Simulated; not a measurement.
# SrSnP: single points about a listed cell

Aim: see how energy, forces, stress and gap of SrSnP answer to moves of single atoms, distortions that keep the symmetry, other functionals. Nothing is relaxed unless a step says so.

Method: DFT PBE, scalar-relativistic, plane waves, PAW.

### 1 The structure to begin with

The structure is tetragonal, space group P4/nmm (No. 129). The conventional cell has a = 4.381 Å, b = 4.381 Å, c = 8.982 Å, α = 90.00°, β = 90.00°, γ = 90.00°. Around Sr (site symmetry 4mm) lie 5 P at 3.07 to 3.10 Å and 1 Sn at 3.46 Å. Around Sn (site symmetry 4mm) lie 1 P at 2.46 Å. P (site symmetry 4mm) is surrounded by 1 Sn at 2.46 Å and 5 Sr at 3.07 to 3.10 Å.

Coordinates:

```cif
data_structure
_symmetry_space_group_name_H-M 'P 1'
_symmetry_Int_Tables_number 1
_cell_length_a 4.3812
_cell_length_b 4.3812
_cell_length_c 8.9822
_cell_angle_alpha 90.000
_cell_angle_beta 90.000
_cell_angle_gamma 90.000
_cell_volume 172.41
loop_
_atom_site_label
_atom_site_type_symbol
_atom_site_fract_x
_atom_site_fract_y
_atom_site_fract_z
_atom_site_occupancy
Sr1 Sr 0.00000 0.50000 0.66746 1
Sr2 Sr 0.50000 0.00000 0.33254 1
Sn1 Sn 0.50000 0.00000 0.94737 1
Sn2 Sn 0.00000 0.50000 0.05263 1
P1 P 0.00000 0.50000 0.32606 1
P2 P 0.50000 0.00000 0.67394 1
```

The structure comes from the Materials Project (structure only).

### 2 A single atom displaced

The change: atom 6 (P) moved by 0.04 Å.

input.yaml

```yaml
crystal:
  lattice:
    - [4.38118796, 0.0, 0.0]
    - [0.0, 4.38118796, 0.0]
    - [0.0, 0.0, 8.9822438]
  atoms:
    - { symbol: Sr, position: [0.0, 0.5, 0.66746461] }
    - { symbol: Sr, position: [0.5, 0.0, 0.33253539] }
    - { symbol: Sn, position: [0.5, 0.0, 0.94736924] }
    - { symbol: Sn, position: [0.0, 0.5, 0.05263076] }
    - { symbol: P, position: [0.0, 0.5, 0.32605664] }
    - { symbol: P, position: [0.5, 0.0, 0.6789532441] }
basis:
  ecutwfc: 420
kpoints:
  mp_grid: { grid: [8, 8, 4] }
hamiltonian:
  xc: pbe
scf:
  occupations: { method: gaussian, width: 0.1 }
output:
  forces: true
  stress: true
  eigenvalues: true
  populations: true
```

The program printed, cut to the lines that bear on the results:

```text
Warning: RAYON_NUM_THREADS=1 ignored (pool sized by the plan → 1); use --threads N
[...]
Pseudopotentials: kind: paw
Pseudopotential: Sr, paw, valence charge 10, recommended cutoff 420 eV (normal), Sr.paw
Pseudopotential: Sn, paw, valence charge 14, recommended cutoff 420 eV (normal), Sn.paw
Pseudopotential: P, paw, valence charge 5, recommended cutoff 420 eV (normal), P.paw
Functional definition: PBE
[...]
Crystal: 6 atoms, lattice volume = 172.412 Å³
Basis set: ecut = 420 eV, 3391 PW (Γ), exchange–correlation on 60×60×128 points (8 copies of the dense FFT grid, shifted against one another)
Bands: 35, of which v1, the nominal top of the filled ones, is band 29 counted from 1 (28 counted from 0)
Symmetry: 8 space group operations
Space group: P4mm (ITA 99), of the structure as read, at distance tolerance 5.6e-5 Å
k-points: 45 of 256 (time reversal used)
[...]
SCF iter   1: F=—  HF=-20652.768462 eV  |F-HF|=—  |Δ(HF+E_count)|=         —  Δρ=1.18e-3  dr2=2.31e-3  ethr=1.77e-3  ⟨swp⟩=12.4  Hψ=9444  notcnv=0  defer=4
[...]
SCF iter   9: F=-20652.767962 eV  HF=-20652.767962 eV  |F-HF|=1.30e-8  |Δ(HF+E_count)|=   1.71e-8  Δρ=1.32e-6  dr2=1.46e-8  ethr=1.72e-10  ⟨swp⟩=13.8  Hψ=7400  notcnv=0
[...]
SCF converged after 9 iterations
Free energy (F): -20652.767962 eV
[...]
E sigma→0 (E₀):  -20652.763724 eV
Entropy (-TS):   -0.008477 eV (-1.413 meV/atom)
Fermi energy:    7.901733 eV
[...]
--- Forces (eV/Å), atoms counted from 1 ---
  atom   1  Sr     0.00000000     0.00000000    -0.02073404
  atom   2  Sr     0.00000000     0.00000000     0.04876067
  atom   3  Sn     0.00000000    -0.00000000     0.60846658
  atom   4  Sn    -0.00000000     0.00000000    -0.16717663
  atom   5  P      0.00000000     0.00000000     0.29426174
  atom   6  P     -0.00000000    -0.00000000    -0.76355231
[...]
--- Stress (GPa, compression-positive) ---
        0.291944       0.000000       0.000000
        0.000000       0.291944       0.000000
        0.000000       0.000000       2.139873
  P = ⅓ Tr σ = 0.9079 GPa (9.079 kbar)
--- Band table (eV; the first three rows and the last of 45) ---
[...]
--- Löwdin populations: 6 sites ---
  site symbol       q [e]
     0     Sr      8.4172
     1     Sr      8.4175
     2     Sn     14.0928
     3     Sn     14.1048
     4      P      6.1952
     5      P      6.1799
  spilling = 0.010217 (of n_electrons = 58.000000)
```

Wall time 21 s (1 thread of an x86-64 CPU, shared host); peak memory 0.54 GiB.

Site by site:

| atom | Löwdin electrons |
| --- | --- |
| Sr1 | 8.42 |
| Sr2 | 8.42 |
| Sn3 | 14.09 |
| Sn4 | 14.10 |
| P5 | 6.20 |
| P6 | 6.18 |

The Löwdin counts miss 0.59 of the 58 electrons, which the atomic orbitals do not span, so they are no charges.

### 3 A change within the space group

The change: strain xx, yy, zz, yz, xz, xy = +4.0, +4.0, +5.5, +0.0, +0.0, +0.0 %; atoms moved by 0.25 Å root mean square, at most 0.36 Å.

input.yaml

```yaml
crystal:
  lattice:
    - [4.5546391913, 0.0, 0.0]
    - [0.0, 4.5546391913, 0.0]
    - [0.0, 0.0, 9.472584489]
  atoms:
    - { symbol: Sr, position: [0.0, 0.5, 0.6276904814] }
    - { symbol: Sr, position: [0.5, 0.0, 0.3723095186] }
    - { symbol: Sn, position: [0.5, 0.0, 0.9201792918] }
    - { symbol: Sn, position: [0.0, 0.5, 0.0798207082] }
    - { symbol: P, position: [0.0, 0.5, 0.3244131141] }
    - { symbol: P, position: [0.5, 0.0, 0.6755868859] }
basis:
  ecutwfc: 420
kpoints:
  mp_grid: { grid: [8, 8, 4] }
hamiltonian:
  xc: pbe
scf:
  occupations: { method: gaussian, width: 0.1 }
output:
  forces: true
  stress: true
  eigenvalues: true
```

The program printed, cut to the lines that bear on the results:

```text
Warning: RAYON_NUM_THREADS=1 ignored (pool sized by the plan → 1); use --threads N
[...]
[... 5 set-up lines as earlier in the session ...]
[...]
Crystal: 6 atoms, lattice volume = 196.506 Å³
Basis set: ecut = 420 eV, 3823 PW (Γ), exchange–correlation on 64×64×128 points (8 copies of the dense FFT grid, shifted against one another)
Bands: 35, of which v1, the nominal top of the filled ones, is band 29 counted from 1 (28 counted from 0)
Symmetry: 16 space group operations
Space group: P4/nmm (ITA 129), of the structure as read, at distance tolerance 5.8e-5 Å
k-points: 45 of 256
[...]
SCF iter   7: F=-20651.557599 eV  HF=-20651.557599 eV  |F-HF|=1.95e-8  |Δ(HF+E_count)|=   1.68e-8  Δρ=3.37e-6  dr2=5.90e-8  ethr=1.72e-10  ⟨swp⟩=14.0  Hψ=9196  notcnv=0
[...]
SCF converged after 7 iterations
Free energy (F): -20651.557599 eV
[...]
E sigma→0 (E₀):  -20651.554697 eV
Entropy (-TS):   -0.005804 eV (-0.967 meV/atom)
Fermi energy:    7.027340 eV
[...]
--- Forces (eV/Å), atoms counted from 1 ---
  atom   1  Sr     0.00000000     0.00000000     1.18656171
  atom   2  Sr     0.00000000     0.00000000    -1.18656171
  atom   3  Sn     0.00000000     0.00000000     2.99051569
  atom   4  Sn     0.00000000     0.00000000    -2.99051569
  atom   5  P     -0.00000000     0.00000000     2.08354512
  atom   6  P     -0.00000000     0.00000000    -2.08354512
[...]
--- Stress (GPa, compression-positive) ---
       -2.934034       0.000000       0.000000
        0.000000      -2.934034       0.000000
        0.000000       0.000000       6.642619
  P = ⅓ Tr σ = 0.2582 GPa (2.582 kbar)
--- Band table (eV; the first three rows and the last of 45) ---
[...]
```

Wall time 13 s (1 thread of an x86-64 CPU, shared host); peak memory 0.6 GiB.

### 4 Functional and cell changed: PBEsol

Against the listed cell: strain xx, yy, zz, yz, xz, xy = +2.7, +2.7, +2.7, +0.0, +0.0, +0.0 %.

input.yaml

```yaml
crystal:
  lattice:
    - [4.5011886982, 0.0, 0.0]
    - [0.0, 4.5011886982, 0.0]
    - [0.0, 0.0, 9.2282674577]
  atoms:
    - { symbol: Sr, position: [0.0, 0.5, 0.66746461] }
    - { symbol: Sr, position: [0.5, 0.0, 0.33253539] }
    - { symbol: Sn, position: [0.5, 0.0, 0.94736924] }
    - { symbol: Sn, position: [0.0, 0.5, 0.05263076] }
    - { symbol: P, position: [0.0, 0.5, 0.32605664] }
    - { symbol: P, position: [0.5, 0.0, 0.67394336] }
basis:
  ecutwfc: 420
kpoints:
  mp_grid: { grid: [8, 8, 4] }
hamiltonian:
  xc: pbesol
scf:
  occupations: { method: gaussian, width: 0.1 }
output:
  forces: true
  stress: true
  eigenvalues: true
```

The program printed, cut to the lines that bear on the results:

```text
Warning: RAYON_NUM_THREADS=1 ignored (pool sized by the plan → 1); use --threads N
[...]
[... 4 set-up lines as earlier in the session ...]
Functional definition: PBEsol
[...]
Crystal: 6 atoms, lattice volume = 186.971 Å³
Basis set: ecut = 420 eV, 3671 PW (Γ), exchange–correlation on 64×64×128 points (8 copies of the dense FFT grid, shifted against one another)
Bands: 35, of which v1, the nominal top of the filled ones, is band 29 counted from 1 (28 counted from 0)
[... 1 set-up line as earlier in the session ...]
Space group: P4/nmm (ITA 129), of the structure as read, at distance tolerance 5.7e-5 Å
k-points: 45 of 256
[...]
SCF iter   7: F=-20368.359283 eV  HF=-20368.359283 eV  |F-HF|=4.52e-8  |Δ(HF+E_count)|=   1.77e-7  Δρ=3.24e-6  dr2=7.65e-8  ethr=1.72e-10  ⟨swp⟩=15.2  Hψ=9203  notcnv=0
[...]
SCF converged after 7 iterations
Free energy (F): -20368.359283 eV
[...]
E sigma→0 (E₀):  -20368.354416 eV
Entropy (-TS):   -0.009735 eV (-1.622 meV/atom)
Fermi energy:    6.882135 eV
[...]
--- Forces (eV/Å), atoms counted from 1 ---
  atom   1  Sr     0.00000000     0.00000000    -0.06906342
  atom   2  Sr     0.00000000     0.00000000     0.06906342
  atom   3  Sn     0.00000000     0.00000000    -0.25363415
  atom   4  Sn     0.00000000     0.00000000     0.25363415
  atom   5  P     -0.00000000     0.00000000    -0.24011305
  atom   6  P     -0.00000000     0.00000000     0.24011305
[...]
--- Stress (GPa, compression-positive) ---
       -4.283630       0.000000       0.000000
        0.000000      -4.283630       0.000000
        0.000000       0.000000      -4.810590
  P = ⅓ Tr σ = -4.4593 GPa (-44.593 kbar)
--- Band table (eV; the first three rows and the last of 45) ---
[...]
```

Run time: 13 s. Hardware: 1 thread of an x86-64 CPU, shared host; peak memory 0.59 GiB.

### 5 A change within the space group

The change: strain xx, yy, zz, yz, xz, xy = +3.3, +3.3, -2.7, +0.0, +0.0, +0.0 %; atoms moved by 0.15 Å root mean square, at most 0.19 Å.

input.yaml

```yaml
crystal:
  lattice:
    - [4.5257671627, 0.0, 0.0]
    - [0.0, 4.5257671627, 0.0]
    - [0.0, 0.0, 8.7397232174]
  atoms:
    - { symbol: Sr, position: [0.0, 0.5, 0.6460633892] }
    - { symbol: Sr, position: [0.5, 0.0, 0.3539366108] }
    - { symbol: Sn, position: [0.5, 0.0, 0.954649761] }
    - { symbol: Sn, position: [0.0, 0.5, 0.045350239] }
    - { symbol: P, position: [0.0, 0.5, 0.308011889] }
    - { symbol: P, position: [0.5, 0.0, 0.691988111] }
basis:
  ecutwfc: 420
kpoints:
  mp_grid: { grid: [8, 8, 4] }
hamiltonian:
  xc: pbe
scf:
  occupations: { method: gaussian, width: 0.1 }
output:
  forces: true
  stress: true
  eigenvalues: true
  populations: true
```

The program printed, cut to the lines that bear on the results:

```text
Warning: RAYON_NUM_THREADS=1 ignored (pool sized by the plan → 1); use --threads N
[...]
[... 5 set-up lines as earlier in the session ...]
[...]
Crystal: 6 atoms, lattice volume = 179.012 Å³
Basis set: ecut = 420 eV, 3493 PW (Γ), exchange–correlation on 64×64×120 points (8 copies of the dense FFT grid, shifted against one another)
Bands: 35, of which v1, the nominal top of the filled ones, is band 29 counted from 1 (28 counted from 0)
[... 1 set-up line as earlier in the session ...]
Space group: P4/nmm (ITA 129), of the structure as read, at distance tolerance 5.6e-5 Å
k-points: 45 of 256
[...]
Free energy (F): -20652.119819 eV
[...]
E sigma→0 (E₀):  -20652.115673 eV
Entropy (-TS):   -0.008292 eV (-1.382 meV/atom)
Fermi energy:    7.643530 eV
[...]
--- Forces (eV/Å), atoms counted from 1 ---
  atom   1  Sr     0.00000000     0.00000000     0.66210190
  atom   2  Sr     0.00000000     0.00000000    -0.66210190
  atom   3  Sn     0.00000000     0.00000000     2.05548557
  atom   4  Sn     0.00000000     0.00000000    -2.05548557
  atom   5  P      0.00000000     0.00000000     2.68331598
  atom   6  P      0.00000000     0.00000000    -2.68331598
[...]
--- Stress (GPa, compression-positive) ---
       -2.465111       0.000000       0.000000
        0.000000      -2.465111       0.000000
        0.000000       0.000000      10.365324
  P = ⅓ Tr σ = 1.8117 GPa (18.117 kbar)
--- Band table (eV; the first three rows and the last of 45) ---
[...]
--- Löwdin populations: 6 sites ---
  site symbol       q [e]
     0     Sr      8.4411
     1     Sr      8.4411
     2     Sn     14.0585
     3     Sn     14.0585
     4      P      6.1793
     5      P      6.1793
  spilling = 0.011073 (of n_electrons = 58.000000)
```

It took 15 s on 1 thread of an x86-64 CPU, shared host; peak memory 0.58 GiB.

By site:

| atom | Löwdin electrons |
| --- | --- |
| Sr1 | 8.44 |
| Sr2 | 8.44 |
| Sn3 | 14.06 |
| Sn4 | 14.06 |
| P5 | 6.18 |
| P6 | 6.18 |

The Löwdin counts miss 0.64 of the 58 electrons, which the atomic orbitals do not span, so they are no charges.

### 6 Another functional, on a distorted cell: r2SCAN

The change: strain xx, yy, zz, yz, xz, xy = +3.1, +3.1, +3.1, +0.0, +0.0, +0.0 %.

input.yaml

```yaml
crystal:
  lattice:
    - [4.5151208759, 0.0, 0.0]
    - [0.0, 4.5151208759, 0.0]
    - [0.0, 0.0, 9.256830993]
  atoms:
    - { symbol: Sr, position: [0.0, 0.5, 0.66746461] }
    - { symbol: Sr, position: [0.5, 0.0, 0.33253539] }
    - { symbol: Sn, position: [0.5, 0.0, 0.94736924] }
    - { symbol: Sn, position: [0.0, 0.5, 0.05263076] }
    - { symbol: P, position: [0.0, 0.5, 0.32605664] }
    - { symbol: P, position: [0.5, 0.0, 0.67394336] }
basis:
  ecutwfc: 500
kpoints:
  mp_grid: { grid: [8, 8, 4] }
hamiltonian:
  xc: r2scan
scf:
  occupations: { method: gaussian, width: 0.1 }
output:
  forces: true
  stress: true
  eigenvalues: true
  populations: true
```

The program printed, cut to the lines that bear on the results:

```text
Warning: RAYON_NUM_THREADS=1 ignored (pool sized by the plan → 1); use --threads N
[...]
[... 1 set-up line as earlier in the session ...]
Pseudopotential: Sr, paw, valence charge 10, recommended cutoff 500 eV (meta_gga), Sr.paw
Pseudopotential: Sn, paw, valence charge 14, recommended cutoff 500 eV (meta_gga), Sn.paw
Pseudopotential: P, paw, valence charge 5, recommended cutoff 500 eV (meta_gga), P.paw
Functional definition: r2SCAN
[...]
Crystal: 6 atoms, lattice volume = 188.713 Å³
Basis set: ecut = 500 eV, 4781 PW (Γ), exchange–correlation on 144×144×288 points (64 copies of the dense FFT grid, shifted against one another)
Bands: 35, of which v1, the nominal top of the filled ones, is band 29 counted from 1 (28 counted from 0)
[... 2 set-up lines as earlier in the session ...]
k-points: 45 of 256
[...]
Free energy (F): -20710.894239 eV
[...]
E sigma→0 (E₀):  -20710.890067 eV
Entropy (-TS):   -0.008343 eV (-1.390 meV/atom)
Fermi energy:    6.850949 eV
[...]
--- Forces (eV/Å), atoms counted from 1 ---
  atom   1  Sr     0.00000000     0.00000000    -0.06654743
  atom   2  Sr     0.00000000     0.00000000     0.06654743
  atom   3  Sn     0.00000000     0.00000000    -0.36913608
  atom   4  Sn     0.00000000     0.00000000     0.36913608
  atom   5  P      0.00000000     0.00000000    -0.42108643
  atom   6  P      0.00000000     0.00000000     0.42108643
[...]
--- Stress (GPa, compression-positive) ---
       -3.343431       0.000000       0.000000
        0.000000      -3.343431       0.000000
        0.000000       0.000000      -4.544237
  P = ⅓ Tr σ = -3.7437 GPa (-37.437 kbar)
--- Band table (eV; the first three rows and the last of 45) ---
[...]
--- Löwdin populations: 6 sites ---
  site symbol       q [e]
     0     Sr      8.4098
     1     Sr      8.4098
     2     Sn     14.0987
     3     Sn     14.0987
     4      P      6.2261
     5      P      6.2261
  spilling = 0.009151 (of n_electrons = 58.000000)
```

Wall time 32 s (1 thread of an x86-64 CPU, shared host); peak memory 1 GiB.

Per atom:

| atom | Löwdin electrons |
| --- | --- |
| Sr1 | 8.41 |
| Sr2 | 8.41 |
| Sn3 | 14.10 |
| Sn4 | 14.10 |
| P5 | 6.23 |
| P6 | 6.23 |

The Löwdin counts miss 0.53 of the 58 electrons, which the atomic orbitals do not span, so they are no charges.

### 7 One atom moved

What differs from the listed cell: atom 4 (Sn) moved by 0.38 Å.

input.yaml

```yaml
crystal:
  lattice:
    - [4.38118796, 0.0, 0.0]
    - [0.0, 4.38118796, 0.0]
    - [0.0, 0.0, 8.9822438]
  atoms:
    - { symbol: Sr, position: [0.0, 0.5, 0.66746461] }
    - { symbol: Sr, position: [0.5, 0.0, 0.33253539] }
    - { symbol: Sn, position: [0.5, 0.0, 0.94736924] }
    - { symbol: Sn, position: [0.0, 0.5855932234, 0.05263076] }
    - { symbol: P, position: [0.0, 0.5, 0.32605664] }
    - { symbol: P, position: [0.5, 0.0, 0.67394336] }
basis:
  ecutwfc: 420
kpoints:
  mp_grid: { grid: [8, 8, 4] }
hamiltonian:
  xc: pbe
scf:
  occupations: { method: gaussian, width: 0.1 }
output:
  forces: true
  stress: true
  eigenvalues: true
```

The program printed, cut to the lines that bear on the results:

```text
Warning: RAYON_NUM_THREADS=1 ignored (pool sized by the plan → 1); use --threads N
[...]
[... 5 set-up lines as earlier in the session ...]
[...]
Crystal: 6 atoms, lattice volume = 172.412 Å³
Basis set: ecut = 420 eV, 3391 PW (Γ), exchange–correlation on 60×60×128 points (8 copies of the dense FFT grid, shifted against one another)
Bands: 35, of which v1, the nominal top of the filled ones, is band 29 counted from 1 (28 counted from 0)
Symmetry: 2 space group operations
Space group: Pm (ITA 6), of the structure as read, at distance tolerance 5.6e-5 Å
k-points: 90 of 256 (time reversal used)
[...]
SCF iter   8: F=-20652.642574 eV  HF=-20652.642574 eV  |F-HF|=7.84e-8  |Δ(HF+E_count)|=   4.13e-8  Δρ=2.82e-6  dr2=8.58e-8  ethr=1.72e-10  ⟨swp⟩=14.2  Hψ=15626  notcnv=0
[...]
SCF converged after 8 iterations
Free energy (F): -20652.642574 eV
[...]
E sigma→0 (E₀):  -20652.638189 eV
Entropy (-TS):   -0.008771 eV (-1.462 meV/atom)
Fermi energy:    7.859273 eV
[...]
--- Forces (eV/Å), atoms counted from 1 ---
  atom   1  Sr     0.00000000     0.02196377    -0.03531592
  atom   2  Sr     0.00000000     0.07737997     0.08554435
  atom   3  Sn     0.00000000     0.59157031     0.04805280
  atom   4  Sn     0.00000000    -0.80390016     0.10276681
  atom   5  P      0.00000000     0.15949883     0.02871408
  atom   6  P     -0.00000000    -0.04650874    -0.22979731
[...]
--- Stress (GPa, compression-positive) ---
        1.310516       0.000000       0.000000
        0.000000       0.423366       0.464652
        0.000000       0.464652       1.059729
  P = ⅓ Tr σ = 0.9312 GPa (9.312 kbar)
--- Band table (eV; the first three rows and the last of 90) ---
[...]
```

Run time: 37 s. Hardware: 1 thread of an x86-64 CPU, shared host; peak memory 0.69 GiB.

Sizes of the forces (eV/Å): Sr1 0.04, Sr2 0.12, Sn3 0.59, Sn4 0.81, P5 0.16, P6 0.23.

### 8 Results

| step | case | energy (meV/atom) | pressure (GPa) | largest force (eV/Å) | gap on the mesh (eV) |
| --- | --- | --- | --- | --- | --- |
|  | listed cell, run earlier | 0 | 0.7 | 0.23 | 0.00 |
| 2 | a single atom displaced | +3.7 | 0.9 | 0.76 | 0.00 |
| 3 | a change within the space group | +205.2 | 0.3 | 2.99 | 0.00 |
| 4 | functional and cell changed: PBEsol | n/a | -4.5 | 0.25 | 0.00 |
| 5 | a change within the space group | +111.7 | 1.8 | 2.68 | 0.00 |
| 6 | another functional, on a distorted cell: r2SCAN | n/a | -3.7 | 0.42 | 0.00 |
| 7 | one atom moved | +24.6 | 0.9 | 0.81 | 0.00 |

Energies are counted from the listed cell, with the smearing taken to zero. Other atoms or functionals have another zero of energy (n/a). A gap of 0.00 means none on the mesh at this level.

In words: The listed cell carries 0.7 GPa and forces up to 0.23 eV/Å at this level, so it is not this functional's equilibrium. The comparable points lie above the listed cell. The costliest is step 3, at 205 meV/atom. Among the distorted cells of the listed formula and level the largest force, 2.99 eV/Å, comes in step 3, shared by 2 atoms. The distorted cells of the listed formula and level show no gap on the mesh.
